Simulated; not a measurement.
# CH3F3SeTi: reading failed and doubtful runs

3 inputs were typed for CH3F3SeTi. Each is run as it stands; the log then has to tell whether the result can be used.

Computed with an electronic-structure code, Gaussian basis. Level: the settings change from run to run.

## (1) The molecule

The geometry comes from an earlier relaxation with PBE0-D4 in a triple-zeta def2 set; it is a stationary point, not always the lowest conformer.

SMILES `C[Se][Ti]([F])([F])[F]`, 9 atoms, charge 0, spin multiplicity 1.

Atoms are counted from 1 here; the program's logs count them from 0.

Bond lengths: C1–Se2 1.967 Å, C1–H7 1.088 Å, C1–H8 1.088 Å, C1–H9 1.088 Å, Se2–Ti3 2.389 Å, Ti3–F4 1.751 Å, Ti3–F5 1.751 Å, Ti3–F6 1.742 Å. Angles: Se2–C1–H7 106.2°, Se2–C1–H8 110.1°, Se2–C1–H9 110.1°, H7–C1–H8 109.7°, H7–C1–H9 109.7°, H8–C1–H9 111.0°, C1–Se2–Ti3 93.0°, Se2–Ti3–F4 107.7°, Se2–Ti3–F5 107.7°, Se2–Ti3–F6 106.7°, F4–Ti3–F5 107.9°, F4–Ti3–F6 113.3°, F5–Ti3–F6 113.3°.

Geometry (Å):

```csv
atom,x (Å),y (Å),z (Å)
C1,1.11598,-0.87383,0.74839
Se2,1.26360,0.87493,-0.14103
Ti3,-1.04663,0.90435,-0.74685
F4,-1.98515,0.77372,0.72579
F5,-1.36177,-0.52166,-1.71313
F6,-1.31881,2.39437,-1.60763
H7,2.11018,-1.10703,1.12464
H8,0.41481,-0.81261,1.57804
H9,0.80779,-1.63224,0.03177
```

## (2) Try 1

in.yaml

```yaml
crystal:
  periodic: [false, false, false]
  atoms:
    - {symbol: C, position_ang: [1.115976, -0.873829, 0.748391]}
    - {symbol: Se, position_ang: [1.263603, 0.874934, -0.141029]}
    - {symbol: Ti, position_ang: [-1.046628, 0.904354, -0.746847]}
    - {symbol: F, position_ang: [-1.985151, 0.773724, 0.725786]}
    - {symbol: F, position_ang: [-1.361772, -0.521660, -1.713125]}
    - {symbol: F, position_ang: [-1.318805, 2.394367, -1.607632]}
    - {symbol: H, position_ang: [2.110180, -1.107026, 1.124639]}
    - {symbol: H, position_ang: [0.414809, -0.812613, 1.578045]}
    - {symbol: H, position_ang: [0.807787, -1.632240, 0.031770]}
basis:
  gaussian: {orbitals: cc-pVTZ-DK}
hamiltonian: {xc: {name: HF}}
correlation: {method: mp2, frozen_orbitals: {C: 0}}
output: {forces: true}
```

Launch:

```console
dft run in.yaml --threads 4 --pin off --events-out ev --progress --plain --max-ram 11315MiB
```

The log of the run:

```text
Functional definition: HF
  name "HF"
  cite "Fock, Z. Phys. 61, 126 (1930) doi:10.1007/BF01340294"
  parent pbe
  exchange = exact_x
  correlation = 0
Error: "frozen_orbitals" has no count for Se
```

It took 0.1 s on 4 threads of Arm Neoverse V1, shared host.

**Diagnosis.** Refused before any calculation. Frozen orbitals are typed for one element alone, and the program wants a count for each. To mend it, leave frozen_orbitals out, or give every element a count that its core really has.

## (3) Try 2

in.yaml

```yaml
crystal:
  periodic: [false, false, false]
  atoms:
    - {symbol: C, position_ang: [0.781183, -0.611681, 0.449035]}
    - {symbol: Se, position_ang: [0.884522, 0.612453, -0.098720]}
    - {symbol: Ti, position_ang: [-0.732639, 0.633048, -0.522793]}
    - {symbol: F, position_ang: [-1.191091, 0.464234, 0.435472]}
    - {symbol: F, position_ang: [-0.817063, -0.365162, -1.199187]}
    - {symbol: F, position_ang: [-0.791283, 1.676057, -1.125342]}
    - {symbol: H, position_ang: [1.477126, -0.664215, 0.674784]}
    - {symbol: H, position_ang: [0.248886, -0.487568, 1.104631]}
    - {symbol: H, position_ang: [0.484672, -0.979344, 0.019062]}
basis:
  gaussian: {orbitals: def2-SVP}
hamiltonian: {xc: {name: SPW92}}
accuracy: high
scf: {lower_state_search: light}
output: {forces: true}
```

The command is unchanged.

The log of the run (excerpt; [...] marks lines left out):

```text
Functional definition: SPW92
  name "SPW92"
  cite "Dirac, Proc. Camb. Phil. Soc. 26, 376 (1930) doi:10.1017/S0305004100016108"
  cite "Slater, Phys. Rev. 81, 385 (1951) doi:10.1103/PhysRev.81.385"
  cite "Perdew & Wang, Phys. Rev. B 45, 13244 (1992) doi:10.1103/PhysRevB.45.13244"
[...]
3035 factors; integrals over basis functions are off by at most 4.4e-9 eV
[...]
mean field -97387.78623258 eV, -3578.9351322351 hartree, gradient 7.6e-8 eV, S^2 0.000000; 0 other end points of the search recorded, 0 dependent functions left out
[...]
reference -97387.78623758 eV, -3578.9351324187 hartree; 46, 46 occupied and 88, 88 virtual orbitals, 3035 factors
Total energy: -97387.78623758 eV, -3578.9351324187 hartree
Atom 0 at     0.781183    -0.611681     0.449035 Å, force     2.395099     1.315389    41.129543 eV/Å
Atom 1 at     0.884522     0.612453    -0.098720 Å, force    43.164192    47.051752   -12.090488 eV/Å
Atom 2 at    -0.732639     0.633048    -0.522793 Å, force    38.578969    17.234162   -44.089868 eV/Å
Atom 3 at    -1.191091     0.464234     0.435472 Å, force   -62.354678   -19.590286   119.541269 eV/Å
Atom 4 at    -0.817063    -0.365162    -1.199187 Å, force    -8.429490   -67.094078   -45.954231 eV/Å
Atom 5 at    -0.791283     1.676057    -1.125342 Å, force    -8.368769    71.246539   -40.410190 eV/Å
Atom 6 at     1.477126    -0.664215     0.674784 Å, force    35.041726    -7.100868    12.415721 eV/Å
Atom 7 at     0.248886    -0.487568     1.104631 Å, force    -9.966655    -0.357801    14.131117 eV/Å
Atom 8 at     0.484672    -0.979344     0.019062 Å, force   -30.060393   -42.704809   -44.672873 eV/Å
Dipole moment:    -0.889648    -0.345325     0.207645 e Å
```

Wall time 7.5 s (4 threads of Arm Neoverse V1, shared host).

What is wrong: It ended without an error, which proves nothing about the input. The geometry is squeezed well below its size. The shortest distance is 0.64 Å (C1–H9), against 1.09 Å in the relaxed molecule. Its energy is no property of the relaxed molecule. Cure: use the relaxed coordinates.

## (4) Try 3

in.yaml

```yaml
crystal:
  periodic: [false, false, false]
  atoms:
    - {symbol: C, position_ang: [0.973101, -1.022788, 0.814461]}
    - {symbol: Se, position_ang: [1.365132, 0.792847, 0.016877]}
    - {symbol: Ti, position_ang: [-1.097087, 0.990441, -0.908102]}
    - {symbol: F, position_ang: [-1.786442, 0.853998, 0.508719]}
    - {symbol: F, position_ang: [-1.297977, -0.604321, -1.635621]}
    - {symbol: F, position_ang: [-1.176520, 2.416084, -1.594783]}
    - {symbol: H, position_ang: [2.192912, -0.976159, 1.046519]}
    - {symbol: H, position_ang: [0.409695, -0.815584, 1.556090]}
    - {symbol: H, position_ang: [0.809598, -1.650447, 0.060113]}
basis:
  gaussian: {orbitals: def2-mTZVP}
hamiltonian: {xc: {name: B97}, pseudopotentials: {relativity: none}}
accuracy: high
relax: {f_tol: 0.001, max_steps: 1}
output: {forces: true}
```

The command is unchanged.

The log of the run:

```text
Functional definition: B97
  name "B97"
  cite "Becke, J. Chem. Phys. 107, 8554 (1997) doi:10.1063/1.475007"
  parameter cx = 0.1943
  parameter cx0 = 0.8094
  parameter cx1 = 0.5073
  parameter cx2 = 0.7481
  parameter css0 = 0.1737
  parameter css1 = 2.3487
  parameter css2 = -2.4868
  parameter cos0 = 0.9454
  parameter cos1 = 0.7471
  parameter cos2 = -4.5961
  exchange = spin_sum(e_x_unif_s*poly(b97_u_x, cx0, cx1, cx2)) + cx*exact_x
  correlation = spin_sum(e_c_pw_same_spin*poly(b97_u_same, css0, css1, css2))
      + integral(e_c_pw_opposite_spin*poly(b97_u_opposite, cos0, cos1, cos2))
3214 factors; integrals over basis functions are off by at most 3.0e-9 eV
mean field evaluation 1: about -97687.9550 eV, gradient 8.4e1 eV
mean field evaluation 2: about -97502.5504 eV, gradient 3.8e2 eV
mean field evaluation 4: about -97692.6273 eV, gradient 6.0e1 eV
mean field evaluation 8: about -97700.1240 eV, gradient 4.4e-1 eV
mean field evaluation 16: about -97700.2240 eV, gradient 8.1e-4 eV
mean field -97700.22400681 eV, -3590.4170086599 hartree, gradient 5.4e-8 eV, S^2 0.000000; 0 other end points of the search recorded, 0 dependent functions left out
the calculation of the forces begins
reference -97700.22401013 eV, -3590.4170087819 hartree; 46, 46 occupied and 108, 108 virtual orbitals, 3214 factors
relax step   1: F+E_penalty+E_count = -97700.22400681 eV  Δ(F+E_penalty+E_count) = +0.000e0 eV  max|allowed force component| = 9.158e0 eV/Å  Δτ_max = 0.0000 Å  (40 SCF iters, accepted)
Error: geometry relaxation did not converge after 1 steps: max|allowed force component| = 9.16e0 eV/Å (threshold 1.0e-3). Raise `relax.max_steps` over both its present limit and 1, loosen `relax.f_tol`, or start from a geometry closer to equilibrium. Where this run's directory can be resumed (`checkpoint.write`), a resume goes on for up to `relax.max_steps` more
```

Wall time 35 s (4 threads of Arm Neoverse V1, shared host); peak memory 1.3 GiB.

**Diagnosis.** It stopped unconverged. The relaxation is allowed too few steps for its threshold. The start was also shaken off the relaxed geometry, so there is far to go. Cure: raise relax.max_steps.

## (5) Summary

```csv
try,level,ended,cause,time
1,MP2/cc-pVTZ-DK,refused,"frozen orbitals are typed for one element alone, and the program wants a count for each",0.1 s
2,SPW92/def2-SVP,converged,the geometry is squeezed well below its size,7.5 s
3,B97/def2-mTZVP,not converged,the relaxation is allowed too few steps for its threshold,35 s
```

**Reading.** 1 refused, 1 converged, 1 not converged. A refusal costs next to no computing time. The dangerous case is the input that converges on a wrong geometry, charge, spin, basis or grid: often only a look at the input shows it.
